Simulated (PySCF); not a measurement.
# TcH5 at other levels of theory, part 3 of 3

PySCF 2.14.0; each run moves one setting of the base script, with the edits that it forces.

**4. Hcth407**

Run 2 changes functional: tpssh → hcth407.

input.py

```python
from pyscf import gto, dft

mol = gto.M(
    atom='Tc 0.0224 0.0269 0.0158; H -0.6953 -0.7712 1.2129; H 0.8432 -0.9029 -0.9917; H -1.1055 0.9231 -0.6987; H -0.9161 -0.4211 -1.1595; H -0.6555 -1.3838 -0.0958',
    basis='lanl2dz',
    ecp={'Tc': 'lanl2dz'},
    charge=0,
    spin=0,
    symmetry=True,
    verbose=4,
)
mf = dft.RKS(mol, xc='hcth407')
mf.level_shift = 0.3
mf = mf.newton()
mf.kernel()
g = mf.nuc_grad_method()
g.grid_response = True
g.kernel()
mf.dip_moment()
print('orbital energies (hartree):', mf.mo_energy[..., max(0, mol.nelec[1]-3):mol.nelec[0]+3].round(4))
```

Run with:

```sh
> OMP_NUM_THREADS=1 python input.py
```

Standard output:

```text
PySCF version 2.14.0

[INPUT] verbose = 4
[INPUT] num. atoms = 6
[INPUT] num. electrons = 20
[INPUT] charge = 0
[INPUT] spin (= nelec alpha-beta = 2S) = 0
[INPUT] symmetry True subgroup None
[INPUT] Mole.unit = angstrom
[INPUT] Symbol           X                Y                Z      unit          X                Y                Z       unit  Magmom
[INPUT]  1 Tc     0.022400000000   0.026900000000   0.015800000000 AA    0.042329865190   0.050833632751   0.029857672768 Bohr   0.0
[INPUT]  2 H     -0.695300000000  -0.771200000000   1.212900000000 AA   -1.313926574410  -1.457356787265   2.292048816485 Bohr   0.0
[INPUT]  3 H      0.843200000000  -0.902900000000  -0.991700000000 AA    1.593417068233  -1.706233717870  -1.874041397731 Bohr   0.0
[INPUT]  4 H     -1.105500000000   0.923100000000  -0.698700000000 AA   -2.089092230707   1.744406185586  -1.320351643234 Bohr   0.0
[INPUT]  5 H     -0.916100000000  -0.421100000000  -1.159500000000 AA   -1.731178102714  -0.795763671054  -2.191137441433 Bohr   0.0
[INPUT]  6 H     -0.655500000000  -1.383800000000  -0.095800000000 AA   -1.238715474652  -2.615003011173  -0.181035762733 Bohr   0.0

nuclear repulsion = 27.6724636438367
point group symmetry = C1
symmetry origin: [0. 0. 0.]
symmetry axis x: [1. 0. 0.]
symmetry axis y: [0. 1. 0.]
symmetry axis z: [0. 0. 1.]
num. orbitals of irrep A = 32
number of shells = 17
number of NR pGTOs = 63
number of NR cGTOs = 32
basis = lanl2dz
ecp = {'Tc': 'lanl2dz'}

******** <class 'pyscf.soscf.newton_ah.SecondOrderRKS'> ********
method = SecondOrderRKS
initial guess = minao
damping factor = 0
level_shift factor = 0.3
DIIS = <class 'pyscf.scf.diis.CDIIS'>
diis_start_cycle = 1
diis_space = 8
diis_damp = 0
SCF conv_tol = 1e-09
SCF conv_tol_grad = None
SCF max_cycles = 50
direct_scf = True
direct_scf_tol = 1e-13
XC library pyscf.dft.libxc version 7.0.0
    S. Lehtola, C. Steigemann, M. J.T. Oliveira, and M. A.L. Marques.,  SoftwareX 7, 1–5 (2018)
XC functionals = hcth407
    A. D. Boese and N. C. Handy.,  J. Chem. Phys. 114, 5497 (2001)
radial grids:
    Treutler-Ahlrichs [JCP 102, 346 (1995); DOI:10.1063/1.469408] (M4) radial grids

becke partition: Becke, JCP 88, 2547 (1988); DOI:10.1063/1.454033
pruning grids: <function nwchem_prune>
grids dens level: 3
symmetrized grids: True
atomic radii adjust function: <function treutler_atomic_radii_adjust>
small_rho_cutoff = 0
******** <class 'pyscf.dft.rks.RKS'> Newton solver flags ********
SCF tol = 1e-09
conv_tol_grad = None
max. SCF cycles = 50
direct_scf = True
direct_scf_tol = 1e-13
max_cycle_inner = 12
max_stepsize = 0.05
ah_start_tol = 1e+09
ah_level_shift = 0
ah_conv_tol = 1e-12
ah_lindep = 1e-14
ah_start_cycle = 1
ah_max_cycle = 40
ah_grad_trust_region = 2.5
kf_interval = 4
kf_trust_region = 5
canonicalization = True
Set conv_tol_grad to 3.16228e-05
Initial guess from minao.
tot grids = 71216
  HOMO = 0.0276460322852108  LUMO = 0.0296120739440782  gap/eV = 0.05350
Initial guess E= -78.9540365249898  |g|= 2.62258
macro= 0  E= -82.6174092794873  delta_E= -3.66337  |g|= 1.30282  3 KF 15 JK
macro= 1  E= -83.1372428429094  delta_E= -0.519834  |g|= 0.443617  3 KF 16 JK
macro= 2  E= -83.2531239846338  delta_E= -0.115881  |g|= 0.0993044  3 KF 12 JK
macro= 3  E= -83.2563602550694  delta_E= -0.00323627  |g|= 0.000441497  5 KF 17 JK
macro= 4  E= -83.2563602730629  delta_E= -1.79936e-08  |g|= 2.29905e-05  2 KF 8 JK
macro= 5  E= -83.2563602730627  delta_E= 2.27374e-13  |g|= 5.29962e-06  1 KF 2 JK
Canonicalize SCF orbitals
macro X = 6  E=-83.2563602730627  |g|= 5.29962e-06  total 18 KF 77 JK
converged SCF energy = -83.2563602730627

******** <class 'pyscf.grad.rks.Gradients'> for <class 'pyscf.soscf.newton_ah.SecondOrderRKS'> ********
unit = Eh/Bohr
grid_response = True
--------------- SecondOrderRKS gradients ---------------
         x                y                z
0 Tc    -0.0063650404    -0.0045831110    -0.0028625537
1 H     0.0020823019    -0.0017615222    -0.0046166176
2 H    -0.0036971497     0.0010150215     0.0018880869
3 H     0.0026231538    -0.0044376734    -0.0016738203
4 H     0.0037384582     0.0010289536     0.0079990397
5 H     0.0016182762     0.0087383315    -0.0007341350
----------------------------------------------
Dipole moment(X, Y, Z, Debye):  1.35991,  1.50391,  1.02867
orbital energies (hartree): [-0.2802 -0.2365 -0.166  -0.1038 -0.1013 -0.0858]
```

Wall time 16 s (1 thread of Arm Neoverse N1, shared host).

Result: E(SCF) = -83.256360 Eh, 6 macro-iterations, μ = 2.27 D.

**5. Population analysis**

Run 3 changes step after the SCF: gradient → analyze.

input.py

```python
from pyscf import gto, dft

mol = gto.M(
    atom='Tc 0.0224 0.0269 0.0158; H -0.6953 -0.7712 1.2129; H 0.8432 -0.9029 -0.9917; H -1.1055 0.9231 -0.6987; H -0.9161 -0.4211 -1.1595; H -0.6555 -1.3838 -0.0958',
    basis='lanl2dz',
    ecp={'Tc': 'lanl2dz'},
    charge=0,
    spin=0,
    symmetry=True,
    verbose=4,
)
mf = dft.RKS(mol, xc='tpssh')
mf.level_shift = 0.3
mf = mf.newton()
mf.kernel()
mf.mulliken_pop()
mf.dip_moment()
print('orbital energies (hartree):', mf.mo_energy[..., max(0, mol.nelec[1]-3):mol.nelec[0]+3].round(4))
```

Run with:

```sh
> OMP_NUM_THREADS=1 python input.py
```

Standard output:

```text
PySCF version 2.14.0

[INPUT] verbose = 4
[INPUT] num. atoms = 6
[INPUT] num. electrons = 20
[INPUT] charge = 0
[INPUT] spin (= nelec alpha-beta = 2S) = 0
[INPUT] symmetry True subgroup None
[INPUT] Mole.unit = angstrom
[INPUT] Symbol           X                Y                Z      unit          X                Y                Z       unit  Magmom
[INPUT]  1 Tc     0.022400000000   0.026900000000   0.015800000000 AA    0.042329865190   0.050833632751   0.029857672768 Bohr   0.0
[INPUT]  2 H     -0.695300000000  -0.771200000000   1.212900000000 AA   -1.313926574410  -1.457356787265   2.292048816485 Bohr   0.0
[INPUT]  3 H      0.843200000000  -0.902900000000  -0.991700000000 AA    1.593417068233  -1.706233717870  -1.874041397731 Bohr   0.0
[INPUT]  4 H     -1.105500000000   0.923100000000  -0.698700000000 AA   -2.089092230707   1.744406185586  -1.320351643234 Bohr   0.0
[INPUT]  5 H     -0.916100000000  -0.421100000000  -1.159500000000 AA   -1.731178102714  -0.795763671054  -2.191137441433 Bohr   0.0
[INPUT]  6 H     -0.655500000000  -1.383800000000  -0.095800000000 AA   -1.238715474652  -2.615003011173  -0.181035762733 Bohr   0.0

nuclear repulsion = 27.6724636438367
point group symmetry = C1
symmetry origin: [0. 0. 0.]
symmetry axis x: [1. 0. 0.]
symmetry axis y: [0. 1. 0.]
symmetry axis z: [0. 0. 1.]
num. orbitals of irrep A = 32
number of shells = 17
number of NR pGTOs = 63
number of NR cGTOs = 32
basis = lanl2dz
ecp = {'Tc': 'lanl2dz'}

******** <class 'pyscf.soscf.newton_ah.SecondOrderRKS'> ********
method = SecondOrderRKS
initial guess = minao
damping factor = 0
level_shift factor = 0.3
DIIS = <class 'pyscf.scf.diis.CDIIS'>
diis_start_cycle = 1
diis_space = 8
diis_damp = 0
SCF conv_tol = 1e-09
SCF conv_tol_grad = None
SCF max_cycles = 50
direct_scf = True
direct_scf_tol = 1e-13
XC library pyscf.dft.libxc version 7.0.0
    S. Lehtola, C. Steigemann, M. J.T. Oliveira, and M. A.L. Marques.,  SoftwareX 7, 1–5 (2018)
XC functionals = tpssh
    V. N. Staroverov, G. E. Scuseria, J. Tao, and J. P. Perdew.,  J. Chem. Phys. 119, 12129 (2003)
radial grids:
    Treutler-Ahlrichs [JCP 102, 346 (1995); DOI:10.1063/1.469408] (M4) radial grids

becke partition: Becke, JCP 88, 2547 (1988); DOI:10.1063/1.454033
pruning grids: <function nwchem_prune>
grids dens level: 3
symmetrized grids: True
atomic radii adjust function: <function treutler_atomic_radii_adjust>
small_rho_cutoff = 0
******** <class 'pyscf.dft.rks.RKS'> Newton solver flags ********
SCF tol = 1e-09
conv_tol_grad = None
max. SCF cycles = 50
direct_scf = True
direct_scf_tol = 1e-13
max_cycle_inner = 12
max_stepsize = 0.05
ah_start_tol = 1e+09
ah_level_shift = 0
ah_conv_tol = 1e-12
ah_lindep = 1e-14
ah_start_cycle = 1
ah_max_cycle = 40
ah_grad_trust_region = 2.5
kf_interval = 4
kf_trust_region = 5
canonicalization = True
Set conv_tol_grad to 3.16228e-05
Initial guess from minao.
tot grids = 71216
  HOMO = 0.0284009040933295  LUMO = 0.0321350359020987  gap/eV = 0.10161
Initial guess E= -78.7291186956641  |g|= 2.60922
macro= 0  E= -82.0899828378665  delta_E= -3.36086  |g|= 1.22679  3 KF 15 JK
macro= 1  E= -82.7114067664925  delta_E= -0.621424  |g|= 0.372831  3 KF 16 JK
macro= 2  E= -82.8692048278513  delta_E= -0.157798  |g|= 0.20684  3 KF 18 JK
macro= 3  E= -82.8849430153146  delta_E= -0.0157382  |g|= 0.0905459  2 KF 7 JK
macro= 4  E= -82.8857516081464  delta_E= -0.000808593  |g|= 6.48125e-05  4 KF 15 JK
macro= 5  E= -82.8857516082239  delta_E= -7.74207e-11  |g|= 1.22469e-05  1 KF 3 JK
Canonicalize SCF orbitals
macro X = 6  E=-82.8857516082239  |g|= 1.22469e-05  total 17 KF 81 JK
converged SCF energy = -82.8857516082239
 ** Mulliken pop  **
pop of  0 Tc 4s           1.99115
pop of  0 Tc 5s           0.29098
pop of  0 Tc 6s           0.17695
pop of  0 Tc 4px          1.99593
pop of  0 Tc 4py          1.99689
pop of  0 Tc 4pz          1.99721
pop of  0 Tc 5px          0.08386
pop of  0 Tc 5py          0.11022
pop of  0 Tc 5pz          0.12601
pop of  0 Tc 6px          0.00240
pop of  0 Tc 6py          0.00107
pop of  0 Tc 6pz          0.00198
pop of  0 Tc 4dxy         0.81308
pop of  0 Tc 4dyz         0.75459
pop of  0 Tc 4dz^2        1.28619
pop of  0 Tc 4dxz         0.73690
pop of  0 Tc 4dx2-y2      1.36134
pop of  0 Tc 5dxy         0.25615
pop of  0 Tc 5dyz         0.25974
pop of  0 Tc 5dz^2        0.38703
pop of  0 Tc 5dxz         0.23071
pop of  0 Tc 5dx2-y2      0.40878
pop of  1 H 1s            0.46959
pop of  1 H 2s            0.50495
pop of  2 H 1s            0.47259
pop of  2 H 2s            0.49527
pop of  3 H 1s            0.46983
pop of  3 H 2s            0.50486
pop of  4 H 1s            0.45392
pop of  4 H 2s            0.45305
pop of  5 H 1s            0.45397
pop of  5 H 2s            0.45283
 ** Mulliken atomic charges  **
charge of    0Tc =     -0.26913
charge of    1H =      0.02546
charge of    2H =      0.03215
charge of    3H =      0.02531
charge of    4H =      0.09302
charge of    5H =      0.09320
Dipole moment(X, Y, Z, Debye):  1.56238,  1.73941,  1.19027
orbital energies (hartree): [-0.299  -0.2596 -0.1944 -0.0871 -0.0813 -0.0685]
```

It took 28 s on 1 thread of Arm Neoverse N1, shared host.

This run: E(SCF) = -82.885752 Eh (no change), 6 macro-iterations, μ = 2.62 D.

**6. Comparison**

What follows sums up all 3 parts.

| run | E(SCF) (hartree) | from base (eV) | cycles | gap (eV) | SCF dipole (D) | after the SCF |
| --- | --- | --- | --- | --- | --- | --- |
| base | -82.885752 | 0 | 6 macro | 2.92 | 2.62 | n/a |
| CASSCF (RHF) | -82.010793 | not comparable | 5 macro | 10.74 | 2.96 | CASSCF correlation -0.759 eV |
| hcth407 | -83.256360 | not comparable | 6 macro | 1.69 | 2.27 | n/a |
| population analysis | -82.885752 | 0.0000 | 6 macro | 2.92 | 2.62 | n/a |

Wall time on 1 thread of Arm Neoverse N1, shared host, start-up included: base 30 s; CASSCF (RHF) 6 s; hcth407 16 s; population analysis 28 s.

**Reading.** The gap between the frontier levels is 1.7 eV with hcth407 (0 % exact exchange) and 2.9 eV with tpssh (10 %). Total energies of different functionals can't be compared with each other; differences within one functional can.
